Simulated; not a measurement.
**YS: convergence with LAPW's plane-wave cutoff**

How much do the results for YS depend on LAPW's plane-wave cutoff?

Program: an electronic-structure code. Level of theory: DFT, PBE, all-electron LAPW, scalar-relativistic. These are calculated values, not measurements.

**1. The structure to begin with**

It takes space group Fm-3m (No. 225, cubic). Conventional cell: a = 5.487 Å, b = 5.487 Å, c = 5.487 Å, α = 90.00°, β = 90.00°, γ = 90.00°. Y (site symmetry m-3m) is surrounded by 6 S at 2.74 Å. Around S (site symmetry m-3m) lie 6 Y at 2.74 Å.

Coordinates:

```xyz
2
Lattice="0.0000 2.7437 2.7437 2.7437 0.0000 2.7437 2.7437 2.7437 0.0000" Properties=species:S:1:pos:R:3 pbc="T T T"
Y     2.7437    2.7437    2.7437
S     0.0000    0.0000    0.0000
```

The geometry is a database entry used as it stands. It may stem from high pressure or temperature, or be incomplete, so it serves as a test cell.

Atoms are numbered in the order of the input: Y1, S2.

**2. With plane-wave cutoff typed as 120 eV**

input.yaml

```yaml
crystal:
  lattice:
    - [0.0, 2.74365, 2.74365]
    - [2.74365, 0.0, 2.74365]
    - [2.74365, 2.74365, 0.0]
  atoms:
    - { symbol: "Y", position: [0.5, 0.5, 0.5] }
    - { symbol: S, position: [0.0, 0.0, 0.0] }
kpoints:
  mp_grid: { grid: [10, 10, 10] }
scf:
  occupations: { method: fermi_dirac, width: 0.02 }
hamiltonian:
  xc: pbe
  pseudopotentials: { kind: all_electron, lapw: { basis_error: 0.001 } }
output:
  forces: true
  stress: true
  eigenvalues: true
basis:
  ecutwfc: 120
```

What it wrote (excerpt; [...] marks lines left out):

```text
[...]
Pseudopotentials: kind: all_electron
Pseudopotential: Y, LAPW, valence charge 27, Koelling and Harmon's equation, gaussian nucleus
Pseudopotential: S, LAPW, valence charge 14, Koelling and Harmon's equation, gaussian nucleus
Functional definition: PBE
[...]
Crystal: 2 atoms, lattice volume = 41.306 Å³
Basis set: ecut = 120.00000000000003 eV, 137 PW (Γ), exchange–correlation at level 2
Bands: 25, of which v1, the nominal top of the filled ones, is band 21 counted from 1 (20 counted from 0)
Symmetry: 48 space group operations
Space group: Fm-3m (ITA 225), of the structure as read, at distance tolerance 3.5e-5 Å
k-points: 47 of 1000
[...]
SCF iter   1: F=—  HF=-102986.213917 eV  |F-HF|=—  |Δ(HF+E_count)|=         —  Δρ=2.76e-2  dr2=6.15e-1  ethr=1.50e-3  ⟨swp⟩=2.0  Hψ=7416  notcnv=0
[...]
the basis was enlarged: its passes take 749.2 KiB over the memory plan, 1 of 1 planned eigensolver slots
[...]
SCF iter   6: F=-102986.022037 eV  HF=-102986.022037 eV  |F-HF|=1.34e-7  |Δ(HF+E_count)|=   1.85e-5  Δρ=1.34e-5  dr2=5.04e-8  ethr=4.88e-9  ⟨swp⟩=3.0  Hψ=3707  notcnv=0
[...]
the basis misses lapw.basis_error, or isn't shown to meet it; the report's basis errors tell why
SCF converged after 6 iterations
Free energy (F): -102986.022037 eV
[...]
E sigma→0 (E₀):  -102986.021170 eV
Entropy (-TS):   -0.001735 eV (-0.867 meV/atom)
Fermi energy:    14.080782 eV
[...]
--- Forces (eV/Å), atoms counted from 1 ---
  atom   1  Y      0.00000000     0.00000000    -0.00000000
  atom   2  S     -0.00000000     0.00000000     0.00000000
[...]
--- Stress (GPa, compression-positive) ---
        2.285024      -0.000000       0.000000
       -0.000000       2.285024      -0.000000
        0.000000      -0.000000       2.285024
  P = ⅓ Tr σ = 2.2850 GPa (22.850 kbar)
--- Band table (eV; the first three rows and the last of 47) ---
  k-point 0: bands = ["-267.7149", "-267.7149", "-267.7149", "-192.9916", "-137.7608", "-137.7608", "-137.7608", "-132.3231", "-132.3231", "-132.3202", "-132.3202", "-132.3202", "-29.3278", "-9.2672", "-9.2672", "-9.2672", "-1.1054", "10.5892", "10.5892", "10.5892", "13.8685", "13.8685", [...]
[...]
```

Wall time 4 s (1 thread, shared host).

This run gives: pressure 2.29 GPa; no gap.

**3. With plane-wave cutoff typed as 150 eV**

input.yaml, as its differences from that of step 2:

```diff
@@ -20,2 +20,2 @@
 basis:
-  ecutwfc: 120
+  ecutwfc: 150
```

What it wrote (excerpt; [...] marks lines left out):

```text
[...]
Pseudopotentials: kind: all_electron
Pseudopotential: Y, LAPW, valence charge 27, Koelling and Harmon's equation, gaussian nucleus
Pseudopotential: S, LAPW, valence charge 14, Koelling and Harmon's equation, gaussian nucleus
Functional definition: PBE
[...]
Crystal: 2 atoms, lattice volume = 41.306 Å³
Basis set: ecut = 150 eV, 169 PW (Γ), exchange–correlation at level 2
Bands: 25, of which v1, the nominal top of the filled ones, is band 21 counted from 1 (20 counted from 0)
Symmetry: 48 space group operations
Space group: Fm-3m (ITA 225), of the structure as read, at distance tolerance 3.5e-5 Å
k-points: 47 of 1000
[...]
SCF iter   1: F=—  HF=-102986.230860 eV  |F-HF|=—  |Δ(HF+E_count)|=         —  Δρ=2.77e-2  dr2=6.18e-1  ethr=1.51e-3  ⟨swp⟩=2.0  Hψ=7422  notcnv=0
[...]
the basis was enlarged: its passes take 623.7 KiB over the memory plan, 1 of 1 planned eigensolver slots
[...]
SCF iter   6: F=-102986.037034 eV  HF=-102986.037034 eV  |F-HF|=1.40e-7  |Δ(HF+E_count)|=   1.12e-5  Δρ=1.35e-5  dr2=5.04e-8  ethr=4.76e-9  ⟨swp⟩=3.0  Hψ=3714  notcnv=0
[...]
the basis misses lapw.basis_error, or isn't shown to meet it; the report's basis errors tell why
SCF converged after 6 iterations
Free energy (F): -102986.037034 eV
[...]
E sigma→0 (E₀):  -102986.036168 eV
Entropy (-TS):   -0.001731 eV (-0.866 meV/atom)
Fermi energy:    14.078200 eV
[...]
--- Forces (eV/Å), atoms counted from 1 ---
  atom   1  Y      0.00000000    -0.00000000     0.00000000
  atom   2  S     -0.00000000     0.00000000    -0.00000000
[...]
--- Stress (GPa, compression-positive) ---
        2.274393       0.000000       0.000000
        0.000000       2.274393       0.000000
        0.000000       0.000000       2.274393
  P = ⅓ Tr σ = 2.2744 GPa (22.744 kbar)
--- Band table (eV; the first three rows and the last of 47) ---
[... band rows left out ...]
[...]
```

Wall time 4.3 s (1 thread, shared host).

Read from it: pressure 2.27 GPa; no gap.

**4. With plane-wave cutoff typed as 180 eV**

input.yaml, as its differences from that of step 3:

```diff
@@ -20,2 +20,2 @@
 basis:
-  ecutwfc: 150
+  ecutwfc: 180
```

What it wrote (excerpt; [...] marks lines left out):

```text
[...]
Pseudopotentials: kind: all_electron
Pseudopotential: Y, LAPW, valence charge 27, Koelling and Harmon's equation, gaussian nucleus
Pseudopotential: S, LAPW, valence charge 14, Koelling and Harmon's equation, gaussian nucleus
Functional definition: PBE
[...]
Crystal: 2 atoms, lattice volume = 41.306 Å³
Basis set: ecut = 180 eV, 259 PW (Γ), exchange–correlation at level 2
Bands: 25, of which v1, the nominal top of the filled ones, is band 21 counted from 1 (20 counted from 0)
Symmetry: 48 space group operations
Space group: Fm-3m (ITA 225), of the structure as read, at distance tolerance 3.5e-5 Å
k-points: 47 of 1000
[...]
SCF iter   1: F=—  HF=-102986.234221 eV  |F-HF|=—  |Δ(HF+E_count)|=         —  Δρ=2.78e-2  dr2=6.18e-1  ethr=1.51e-3  ⟨swp⟩=2.0  Hψ=7428  notcnv=0
[...]
the basis was enlarged: its passes take 292.4 KiB over the memory plan, 1 of 1 planned eigensolver slots
[...]
SCF iter   6: F=-102986.039941 eV  HF=-102986.039941 eV  |F-HF|=1.37e-7  |Δ(HF+E_count)|=   1.20e-5  Δρ=1.37e-5  dr2=5.11e-8  ethr=4.77e-9  ⟨swp⟩=3.0  Hψ=3722  notcnv=0
[...]
SCF converged after 6 iterations
Free energy (F): -102986.039941 eV
[...]
E sigma→0 (E₀):  -102986.039073 eV
Entropy (-TS):   -0.001736 eV (-0.868 meV/atom)
Fermi energy:    14.077810 eV
[...]
--- Forces (eV/Å), atoms counted from 1 ---
  atom   1  Y     -0.00000000     0.00000000    -0.00000000
  atom   2  S      0.00000000    -0.00000000     0.00000000
[...]
--- Stress (GPa, compression-positive) ---
        2.273490       0.000000      -0.000000
        0.000000       2.273490       0.000000
       -0.000000       0.000000       2.273490
  P = ⅓ Tr σ = 2.2735 GPa (22.735 kbar)
--- Band table (eV; the first three rows and the last of 47) ---
[... band rows left out ...]
[...]
```

Run time: 4.8 s. Hardware: 1 thread, shared host.

Read from it: pressure 2.27 GPa; no gap.

**5. With plane-wave cutoff typed as 260 eV**

input.yaml, as its differences from that of step 4:

```diff
@@ -20,2 +20,2 @@
 basis:
-  ecutwfc: 180
+  ecutwfc: 260
```

What it wrote (excerpt; [...] marks lines left out):

```text
[...]
Pseudopotentials: kind: all_electron
Pseudopotential: Y, LAPW, valence charge 27, Koelling and Harmon's equation, gaussian nucleus
Pseudopotential: S, LAPW, valence charge 14, Koelling and Harmon's equation, gaussian nucleus
Functional definition: PBE
[...]
Crystal: 2 atoms, lattice volume = 41.306 Å³
Basis set: ecut = 260 eV, 411 PW (Γ), exchange–correlation at level 2
Bands: 25, of which v1, the nominal top of the filled ones, is band 21 counted from 1 (20 counted from 0)
Symmetry: 48 space group operations
Space group: Fm-3m (ITA 225), of the structure as read, at distance tolerance 3.5e-5 Å
k-points: 47 of 1000
[...]
SCF iter   1: F=—  HF=-102986.235161 eV  |F-HF|=—  |Δ(HF+E_count)|=         —  Δρ=2.78e-2  dr2=6.18e-1  ethr=1.51e-3  ⟨swp⟩=2.0  Hψ=7438  notcnv=0
[...]
the basis was enlarged: its passes take 308.7 KiB over the memory plan, 1 of 1 planned eigensolver slots
[...]
SCF iter   6: F=-102986.040731 eV  HF=-102986.040731 eV  |F-HF|=1.33e-7  |Δ(HF+E_count)|=   3.63e-6  Δρ=1.38e-5  dr2=5.15e-8  ethr=4.79e-9  ⟨swp⟩=3.0  Hψ=3717  notcnv=0
[...]
SCF converged after 6 iterations
Free energy (F): -102986.040731 eV
[...]
E sigma→0 (E₀):  -102986.039863 eV
Entropy (-TS):   -0.001736 eV (-0.868 meV/atom)
Fermi energy:    14.077678 eV
[...]
--- Forces (eV/Å), atoms counted from 1 ---
  atom   1  Y     -0.00000000    -0.00000000    -0.00000000
  atom   2  S      0.00000000    -0.00000000    -0.00000000
[...]
--- Stress (GPa, compression-positive) ---
        2.273039       0.000000       0.000000
        0.000000       2.273039      -0.000000
        0.000000      -0.000000       2.273039
  P = ⅓ Tr σ = 2.2730 GPa (22.730 kbar)
--- Band table (eV; the first three rows and the last of 47) ---
[... band rows left out ...]
[...]
```

Run time: 6.5 s. Hardware: 1 thread, shared host.

This run gives: pressure 2.27 GPa; no gap.

**6. All runs together**

```
cutoff (eV)  energy from the last row (meV/atom)  pressure (GPa)  SCF cycles   time
        120                                 9.35            2.29           6    4 s
        150                                 1.85            2.27           6  4.3 s
        180                                 0.39            2.27           6  4.8 s
        260                                 0.00            2.27           6  6.5 s
```

Energies are those extrapolated to zero smearing.

**7. What came out**

| quantity | value |
| --- | --- |
| energy error of the loosest run (LAPW) | 9.3 meV/atom |
| within 1 meV/atom from | cutoff 180 eV |
| pressure, lowest to highest (LAPW) | 2.27 to 2.29 GPa |

What this shows: At the loosest setting in the table the energy misses the tightest run by 9.3 meV/atom; from cutoff 180 eV on, all lie within 1 meV/atom of it. The energy falls at every step, as a growing basis should make it. The pressure spans 0.01 GPa (LAPW). The tightest run took 6.5 s against 4 s for the loosest. 
